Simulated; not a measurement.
**CH4GaNSe: a spread of methods and bases**

Aim: run CH4GaNSe under a spread of inputs, and see what each costs and gives.

Program: an electronic-structure code, Gaussian basis. Level of theory: the settings change from run to run. These are calculated values, not measurements.

**1. The relaxed structure**

The geometry comes from an earlier relaxation with PBE0-D4 in a triple-zeta def2 set; it is a stationary point, not always the lowest conformer.

SMILES `[NH2][Ga]1[CH2][Se]1`, 8 atoms, charge 0, spin multiplicity 1.

Atoms are counted from 1 here; the program's logs count them from 0.

Bond lengths: N1–Ga2 1.792 Å, N1–H5 1.006 Å, N1–H6 1.006 Å, Ga2–C3 1.921 Å, Ga2–Se4 2.290 Å, C3–Se4 2.060 Å, C3–H7 1.085 Å, C3–H8 1.085 Å. Angles: Ga2–N1–H5 120.6°, Ga2–N1–H6 121.3°, H5–N1–H6 112.2°, N1–Ga2–C3 157.0°, N1–Ga2–Se4 145.0°, C3–Ga2–Se4 57.8°, Ga2–C3–Se4 70.1°, Ga2–C3–H7 120.8°, Ga2–C3–H8 120.8°, Se4–C3–H7 111.4°, Se4–C3–H8 111.5°, H7–C3–H8 113.2°, Ga2–Se4–C3 52.1°.

**2. r2SCAN0/STO-3G**

This run has charge +1, multiplicity 2, restricted open-shell orbitals, D3(BJ) with three-body dispersion, high accuracy.

Input file in.yaml:

```yaml
crystal:
  periodic: [false, false, false]
  atoms:
    - {symbol: N, position_ang: [-0.979358, 1.720409, -0.325835]}
    - {symbol: Ga, position_ang: [-0.192935, 0.115695, -0.196016]}
    - {symbol: C, position_ang: [0.862934, -1.276291, 0.603582]}
    - {symbol: Se, position_ang: [-0.062623, -1.987627, -1.093210]}
    - {symbol: H, position_ang: [-1.447000, 1.994523, -1.173458]}
    - {symbol: H, position_ang: [-0.640486, 2.511666, 0.195058]}
    - {symbol: H, position_ang: [1.942543, -1.283407, 0.498546]}
    - {symbol: H, position_ang: [0.516935, -1.794969, 1.491333]}
basis:
  gaussian: {orbitals: STO-3G}
total_charge: 1
magnetization: {spin_polarized: false, initial_magnetization: 1}
hamiltonian: {xc: {name: r2SCAN0}, dispersion: d3bjatm}
accuracy: high
output: {forces: true}
```

Started as:

```bash
> dft run in.yaml --threads 4 --pin off --events-out ev --progress --plain --max-ram 10444MiB
```

The log of the run, shortened:

```text
Functional definition: r2SCAN0
  name "r2SCAN0"
  cite "Bursch, Neugebauer, Ehlert & Grimme, J. Chem. Phys. 156, 134105 (2022) doi:10.1063/5.0086040"
  cite "Furness, Kaplan, Ning, Perdew & Sun, J. Phys. Chem. Lett. 11, 8208 (2020) doi:10.1021/acs.jpclett.0c02405"
  cite "Furness, Kaplan, Ning, Perdew & Sun, J. Phys. Chem. Lett. 11, 9248 (2020) doi:10.1021/acs.jpclett.0c03077"
  parent r2scan
[...]
818 factors; integrals over basis functions are off by at most 2.9e-8 eV
[...]
mean field -118946.71617431 eV, -4371.2111944259 hartree, gradient 3.6e-8 eV, S^2 0.750000; 12 other end points of the search recorded, 0 dependent functions left out
[...]
reference -118946.71617516 eV, -4371.2111944572 hartree; 41, 40 occupied and 9, 10 virtual orbitals, 818 factors
Total energy: -118946.77123549 eV, -4371.2132178871 hartree
Atom 0 at    -0.979358     1.720409    -0.325835 Å, force     3.011695    -6.497093     0.556678 eV/Å
Atom 1 at    -0.192935     0.115695    -0.196016 Å, force    -1.347874     2.432178    -0.080453 eV/Å
Atom 2 at     0.862934    -1.276291     0.603582 Å, force    -1.591497     0.799619    -1.579884 eV/Å
Atom 3 at    -0.062623    -1.987627    -1.093210 Å, force     0.387620     1.481927     0.973101 eV/Å
Atom 4 at    -1.447000     1.994523    -1.173458 Å, force    -1.251806     0.460432    -1.178674 eV/Å
Atom 5 at    -0.640486     2.511666     0.195058 Å, force     0.554939     1.374720     0.878840 eV/Å
Atom 6 at     1.942543    -1.283407     0.498546 Å, force     0.362442     0.018196     0.040703 eV/Å
Atom 7 at     0.516935    -1.794969     1.491333 Å, force    -0.125520    -0.069978     0.389689 eV/Å
Dipole moment:    -0.069401     0.885740     0.205282 e Å
```

Run time: 34 s. Hardware: 4 threads of Arm Neoverse V2, shared host.

Largest force 7.183 eV/Å.

**3. B97M-V/def2-TZVPP**

Set apart from the defaults: finite nuclei, high accuracy.

in.yaml: that of step 2 with these lines changed.

```diff
@@ -12,6 +12,4 @@
 basis:
-  gaussian: {orbitals: STO-3G}
-total_charge: 1
-magnetization: {spin_polarized: false, initial_magnetization: 1}
-hamiltonian: {xc: {name: r2SCAN0}, dispersion: d3bjatm}
+  gaussian: {orbitals: def2-TZVPP, nuclear_model: gaussian}
+hamiltonian: {xc: {name: B97M-V}}
 accuracy: high
```

Launched as before.

The log of the run, shortened:

```text
Functional definition: B97M-V
  name "B97M-V"
  cite "Mardirossian & Head-Gordon, J. Chem. Phys. 142, 074111 (2015) doi:10.1063/1.4907719"
  cite "Becke, J. Chem. Phys. 107, 8554 (1997) doi:10.1063/1.475007"
  cite "Vydrov & Van Voorhis, J. Chem. Phys. 133, 244103 (2010) doi:10.1063/1.3521275"
  # Of w^i u^j: cxij and so on, Table III.
[...]
  gx(w, u) = cx00 + cx01*u + cx02*u^2 + (cx10 + cx11*u)*w
  gss(w, u) = css00 + css02*u^2 + css10*w + (css32*w^3 + css42*w^4)*u^2
  gos(w, u) = cos00 + cos01*u + cos03*u^3 + cos10*w + cos32*w^3*u^2
[...]
      + integral(e_c_pw_mod_opposite_spin*gos(b97_w_opposite, b97_u_opposite)) + vv10(b, c)
3573 factors; integrals over basis functions are off by at most 4.2e-8 eV
[...]
mean field -120298.57165510 eV, -4420.8909670245 hartree, gradient 2.5e-8 eV, S^2 0.000000; 0 other end points of the search recorded, 0 dependent functions left out
[...]
reference -120298.57166077 eV, -4420.8909672326 hartree; 41, 41 occupied and 173, 173 virtual orbitals, 3573 factors
Total energy: -120298.57166077 eV, -4420.8909672326 hartree
Atom 0 at    -0.979358     1.720409    -0.325835 Å, force    -0.078588     0.161881    -0.018230 eV/Å
Atom 1 at    -0.192935     0.115695    -0.196016 Å, force     0.050695    -0.105306    -0.060224 eV/Å
Atom 2 at     0.862934    -1.276291     0.603582 Å, force     0.121148    -0.066286     0.159191 eV/Å
Atom 3 at    -0.062623    -1.987627    -1.093210 Å, force    -0.028196     0.076967     0.012592 eV/Å
Atom 4 at    -1.447000     1.994523    -1.173458 Å, force     0.127853     0.001156     0.194411 eV/Å
Atom 5 at    -0.640486     2.511666     0.195058 Å, force    -0.084879    -0.140201    -0.168014 eV/Å
Atom 6 at     1.942543    -1.283407     0.498546 Å, force    -0.197911    -0.012917     0.040640 eV/Å
Atom 7 at     0.516935    -1.794969     1.491333 Å, force     0.089877     0.084706    -0.160367 eV/Å
Dipole moment:     0.021775     0.691675     0.196548 e Å
```

It took 42 s on 4 threads of Arm Neoverse V2, shared host; peak memory 1.3 GiB.

Largest force 0.235 eV/Å, dipole 3.46 D.

**4. wPBEh/aug-cc-pVTZ**

Set apart from the defaults: the search for lower states set to full.

in.yaml: that of step 3 with these lines changed.

```diff
@@ -12,5 +12,5 @@
 basis:
-  gaussian: {orbitals: def2-TZVPP, nuclear_model: gaussian}
-hamiltonian: {xc: {name: B97M-V}}
-accuracy: high
+  gaussian: {orbitals: aug-cc-pVTZ}
+hamiltonian: {xc: {name: wPBEh}}
+scf: {lower_state_search: full}
 output: {forces: true}
```

Launched as before.

The log of the run, shortened:

```text
Functional definition: wPBEh
  name "wPBEh"
  cite "Heyd, Scuseria & Ernzerhof, J. Chem. Phys. 118, 8207 (2003) doi:10.1063/1.1564060"
  cite "Krukau, Vydrov, Izmaylov & Scuseria, J. Chem. Phys. 125, 224106 (2006) doi:10.1063/1.2404663"
  cite "Heyd & Scuseria, J. Chem. Phys. 120, 7274 (2004) doi:10.1063/1.1668634"
  cite "Ernzerhof & Perdew, J. Chem. Phys. 109, 3313 (1998) doi:10.1063/1.476928"
  cite "Perdew, Burke & Ernzerhof, Phys. Rev. Lett. 77, 3865 (1996) doi:10.1103/PhysRevLett.77.3865"
  parent pbe
[...]
1611 factors; their error is unknown
126 factors; integrals over basis functions are off by at most 4.6e-6 eV
[...]
mean field -120305.67454763 eV, -4421.1519935103 hartree, gradient 4.5e-5 eV, S^2 0.000000; 0 other end points of the search recorded, 0 dependent functions left out
[...]
reference -120305.67460712 eV, -4421.1519956967 hartree; 41, 41 occupied and 261, 261 virtual orbitals, 1611 factors
Total energy: -120305.67460712 eV, -4421.1519956967 hartree
Atom 0 at    -0.979358     1.720409    -0.325835 Å, force    -0.019054     0.036817     0.002921 eV/Å
Atom 1 at    -0.192935     0.115695    -0.196016 Å, force     0.002919     0.032268     0.003877 eV/Å
Atom 2 at     0.862934    -1.276291     0.603582 Å, force     0.057110    -0.016838     0.077187 eV/Å
Atom 3 at    -0.062623    -1.987627    -1.093210 Å, force    -0.021054    -0.062175    -0.060267 eV/Å
Atom 4 at    -1.447000     1.994523    -1.173458 Å, force     0.020926     0.001083     0.029067 eV/Å
Atom 5 at    -0.640486     2.511666     0.195058 Å, force    -0.010698    -0.021523    -0.025261 eV/Å
Atom 6 at     1.942543    -1.283407     0.498546 Å, force    -0.043418     0.005813     0.005582 eV/Å
Atom 7 at     0.516935    -1.794969     1.491333 Å, force     0.013269     0.024555    -0.033106 eV/Å
Dipole moment:     0.038114     0.669907     0.205343 e Å
```

Wall time 12 s (4 threads of Arm Neoverse V2, shared host); peak memory 1.5 GiB.

Largest force 0.097 eV/Å, dipole 3.37 D.

**5. SPW92/aug-pcseg-2**

in.yaml: that of step 4 with these lines changed.

```diff
@@ -12,5 +12,3 @@
 basis:
-  gaussian: {orbitals: aug-cc-pVTZ}
-hamiltonian: {xc: {name: wPBEh}}
-scf: {lower_state_search: full}
-output: {forces: true}
+  gaussian: {orbitals: aug-pcseg-2}
+hamiltonian: {xc: {name: SPW92}}
```

The command is unchanged.

The log of the run:

```text
Functional definition: SPW92
  name "SPW92"
  cite "Dirac, Proc. Camb. Phil. Soc. 26, 376 (1930) doi:10.1017/S0305004100016108"
  cite "Slater, Phys. Rev. 81, 385 (1951) doi:10.1103/PhysRev.81.385"
  cite "Perdew & Wang, Phys. Rev. B 45, 13244 (1992) doi:10.1103/PhysRevB.45.13244"
  exchange = slater_x
  correlation = pw_c
1511 factors; their error is unknown
mean field evaluation 1: about -120100.8435 eV, gradient 1.1e2 eV
mean field evaluation 2: about -120013.7597 eV, gradient 1.8e2 eV
mean field evaluation 4: about -120123.3909 eV, gradient 3.7e1 eV
mean field evaluation 8: about -120126.8400 eV, gradient 7.1e-1 eV
mean field evaluation 16: about -120126.7907 eV, gradient 4.9e-4 eV
mean field -120126.79069911 eV, -4414.5781333289 hartree, gradient 3.7e-5 eV, S^2 0.000000; 0 other end points of the search recorded, 0 dependent functions left out
reference -120126.79076580 eV, -4414.5781357798 hartree; 41, 41 occupied and 261, 261 virtual orbitals, 1511 factors
Total energy: -120126.79076580 eV, -4414.5781357798 hartree
```

Run time: 2.3 s. Hardware: 4 threads of Arm Neoverse V2, shared host; peak memory 0.52 GiB.

**6. r2SCAN/def2-TZVP**

This run has density fitting with def2-universal-jkfit, D4 dispersion, relativity set to none.

in.yaml: that of step 5 with these lines changed.

```diff
@@ -12,3 +12,4 @@
 basis:
-  gaussian: {orbitals: aug-pcseg-2}
-hamiltonian: {xc: {name: SPW92}}
+  gaussian: {orbitals: def2-TZVP, fitting: {mean_field: def2-universal-jkfit}}
+hamiltonian: {xc: {name: r2SCAN}, dispersion: d4, pseudopotentials: {relativity: none}}
+output: {forces: true}
```

Launched as before.

The log of the run, shortened:

```text
Functional definition: r2SCAN
  name "r2SCAN"
  cite "Furness, Kaplan, Ning, Perdew & Sun, J. Phys. Chem. Lett. 11, 8208 (2020) doi:10.1021/acs.jpclett.0c02405"
  cite "Furness, Kaplan, Ning, Perdew & Sun, J. Phys. Chem. Lett. 11, 9248 (2020) doi:10.1021/acs.jpclett.0c03077"
  parent r2scan
[...]
756 factors; integrals over basis functions are off by at most 4.0e-1 eV
[...]
mean field -120319.26172219 eV, -4421.6513129658 hartree, gradient 4.7e-5 eV, S^2 0.000000; 0 other end points of the search recorded, 0 dependent functions left out
[...]
reference -120319.26173307 eV, -4421.6513133656 hartree; 41, 41 occupied and 141, 141 virtual orbitals, 756 factors
Total energy: -120319.30354668 eV, -4421.6528499875 hartree
Atom 0 at    -0.979358     1.720409    -0.325835 Å, force    -0.027118    -0.072782     0.027151 eV/Å
Atom 1 at    -0.192935     0.115695    -0.196016 Å, force     0.051450    -0.046943    -0.001010 eV/Å
Atom 2 at     0.862934    -1.276291     0.603582 Å, force     0.070869     0.115995     0.173216 eV/Å
Atom 3 at    -0.062623    -1.987627    -1.093210 Å, force    -0.106189    -0.041053    -0.164089 eV/Å
Atom 4 at    -1.447000     1.994523    -1.173458 Å, force    -0.022023     0.020562    -0.056675 eV/Å
Atom 5 at    -0.640486     2.511666     0.195058 Å, force     0.028473     0.046005     0.025441 eV/Å
Atom 6 at     1.942543    -1.283407     0.498546 Å, force     0.007635    -0.006497    -0.006161 eV/Å
Atom 7 at     0.516935    -1.794969     1.491333 Å, force    -0.003097    -0.015288     0.002127 eV/Å
Dipole moment:     0.033818     0.699412     0.210255 e Å
```

Run time: 3.4 s. Hardware: 4 threads of Arm Neoverse V2, shared host.

Largest force 0.220 eV/Å, dipole 3.51 D.

(Part 1 of 2 ends here.)
